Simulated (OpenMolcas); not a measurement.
# Ni⁴⁺ among point charges: CASSCF and CASPT2 levels and susceptibility

Aim: the splitting of the states of Ni⁴⁺ in the field of 2 point charges, its lowest levels with spin-orbit coupling and its magnetic susceptibility.

Method: state-averaged CASSCF and CASPT2, spin-orbit coupling by RASSI with atomic mean-field integrals. Code: OpenMolcas 26.06.

## 1. The atom as given

| Property | Result |
| --- | --- |
| Species | Ni⁴⁺ (nickel, Z = 28, 24 electrons) |
| Basis | ANO-RCC-VDZP [5s4p2d1f], 34 functions |
| Scalar Hamiltonian | DKH2, point nucleus |
| Inactive shells | 1s 2s 2p 3s 3p |
| Active space | 6 electrons in 5 orbitals (3d) |
| Some configurations of this space | 3d6 |
| Orbitals | optimised for each spin and parity, averaged over all roots |

The outer shells:

3d6
```
3d [↑↓][↑ ][↑ ][↑ ][↑ ]
```

The ion sits among 2 point charges of -3 e arranged as a linear pair (D∞h), 1.84 Å from the ion.

Each step is its own input file, run in one work folder so that later steps find the files of earlier ones. Labels, J, g values, rates, χT and fits are worked out afterwards by a script from the matrices that RASSI stores. The input lists half of the charges; inversion (Group=XYZ) makes the rest.

## 2. GATEWAY and SEWARD: basis and integrals

Input file a.inp:

```
&GATEWAY
Coord
1

Ni 0.0 0.0 0.0
Basis=ANO-RCC-VDZP
Group=XYZ
NoMove
AngMom=0.0 0.0 0.0
AMFI
XField
1 Angstrom 0
0.000000 0.000000 1.840000 -3.000000
&SEWARD
```

On the command line:

```console
$ OMP_NUM_THREADS=1 MOLCAS_MEM=1689 MOLCAS_PROJECT=a pymolcas a.inp > a.log
```

The log of the run:

```text
Basis set label: NI.ANO-RCC...5S4P2D1F.

      Electronic valence basis set:
      ------------------
      Associated Effective Charge  28.000000 au
      Associated Actual Charge     28.000000 au
      Nuclear Model: Point charge

      Shell  nPrim  nBasis  Cartesian Spherical Contaminant
         s      21       5        X
         p      15       4        X
         d      10       2                 X
         f       6       1                 X
                  Relativistic Douglas-Kroll-Hess integrals:
                    - DKH order of Hamiltonian: 2
                    - DKH order of Properties : 0
                  Atomic mean-field integrals
```

## 3. CASSCF: quintets of even parity, 5 roots

Input file a.inp:

```
&RASSCF
FileOrb=start.orb
Symmetry=1
Spin=5
nActEl=6 0 0
Inactive=3 6
Ras2=5 0
CIRoot=5 5 1
SDav=5
CIMx=300
Iter=120 100
PrWF=0.3
OrbListing=Nothing
MaxOrb=0
>>> COPY $Project.JobIph JOB001
```

start.orb holds the contracted functions of the basis, ordered by shell, or the orbitals of the step before.

The log of the run, shortened:

```text
[...]
      Number of active orbitals                  5
[...]
      Spin quantum number                      2.0
[...]
      Active orbitals                            5   0
[...]
      Number of CSFs                             5
      Number of root(s) required                 5
[...]
      Convergence after  8 iterations
[...]
      Natural orbitals and occupation numbers for root  1
      sym 1:   1.000000   1.000000   1.000000   2.000000   1.000000
      Natural orbitals and occupation numbers for root  2
      sym 1:   2.000000   1.000000   1.000000   1.000000   1.000000
      Natural orbitals and occupation numbers for root  3
      sym 1:   1.000000   2.000000   1.000000   1.000000   1.000000
::    RASSCF root number  1 Total energy:  -1521.95306688
::    RASSCF root number  2 Total energy:  -1521.95306688
::    RASSCF root number  3 Total energy:  -1521.89999908
::    RASSCF root number  4 Total energy:  -1521.89999908
::    RASSCF root number  5 Total energy:  -1521.87498186
```

## 4. CASSCF: triplets of even parity, 45 roots

Input file a.inp:

```
&RASSCF
FileOrb=start.orb
Symmetry=1
Spin=3
nActEl=6 0 0
Inactive=3 6
Ras2=5 0
CIRoot=45 45 1
SDav=45
CIMx=300
Iter=120 100
PrWF=0.3
OrbListing=Nothing
MaxOrb=0
>>> COPY $Project.JobIph JOB002
```

On the command line:

```console
$ OMP_NUM_THREADS=1 MOLCAS_MEM=1689 MOLCAS_PROJECT=a pymolcas a.inp > a.log
```

The log of the run, shortened:

```text
[...]
      Number of active orbitals                  5
[...]
      Spin quantum number                      1.0
[...]
      Active orbitals                            5   0
[...]
      Number of CSFs                            45
      Number of root(s) required                45
[...]
      Convergence after  7 iterations
[...]
      Natural orbitals and occupation numbers for root  1
      sym 1:   1.469737   1.325813   0.408900   1.325813   1.469737
      Natural orbitals and occupation numbers for root  2
      sym 1:   1.469737   1.325813   0.408900   1.325813   1.469737
      Natural orbitals and occupation numbers for root  3
      sym 1:   1.494641   1.159772   0.691174   1.159772   1.494641
::    RASSCF root number  1 Total energy:  -1521.81343746
::    RASSCF root number  2 Total energy:  -1521.81343746
::    RASSCF root number  3 Total energy:  -1521.81016084
[...]
::    RASSCF root number 27 Total energy:  -1521.73761618
::    RASSCF root number 28 Total energy:  -1521.73761618
::    RASSCF root number 29 Total energy:  -1521.72673065
::    RASSCF root number 30 Total energy:  -1521.72673065
```

## 5. Reference wave functions, singlets of even parity, 50 roots

Input file a.inp:

```
&RASSCF
FileOrb=start.orb
Symmetry=1
Spin=1
nActEl=6 0 0
Inactive=3 6
Ras2=5 0
CIRoot=50 50 1
SDav=50
CIMx=300
Iter=120 100
PrWF=0.3
OrbListing=Nothing
MaxOrb=0
>>> COPY $Project.JobIph JOB003
```

On the command line:

```console
$ OMP_NUM_THREADS=1 MOLCAS_MEM=1689 MOLCAS_PROJECT=a pymolcas a.inp > a.log
```

The log of the run, shortened:

```text
[...]
      Number of active orbitals                  5
[...]
      Spin quantum number                      0.0
[...]
      Active orbitals                            5   0
[...]
      Number of CSFs                            50
      Number of root(s) required                50
[...]
      Convergence after  7 iterations
[...]
      Natural orbitals and occupation numbers for root  1
      sym 1:   1.583542   0.955828   0.921259   1.583542   0.955828
      Natural orbitals and occupation numbers for root  2
      sym 1:   1.566740   1.064707   0.907927   1.639580   0.821046
      Natural orbitals and occupation numbers for root  3
      sym 1:   1.566740   0.821046   0.907927   1.639580   1.064707
::    RASSCF root number  1 Total energy:  -1521.75389357
::    RASSCF root number  2 Total energy:  -1521.75176576
::    RASSCF root number  3 Total energy:  -1521.75176576
[...]
::    RASSCF root number 27 Total energy:  -1521.66128666
::    RASSCF root number 28 Total energy:  -1521.65315574
::    RASSCF root number 29 Total energy:  -1521.63798921
::    RASSCF root number 30 Total energy:  -1521.63307293
```

(Continued in part 2 of 2.)

Of two timed runs behind this, the shorter needed 6.5 s of wall time and the longer 23 s, on one thread of Arm Neoverse V1. The hosts were shared with other jobs.
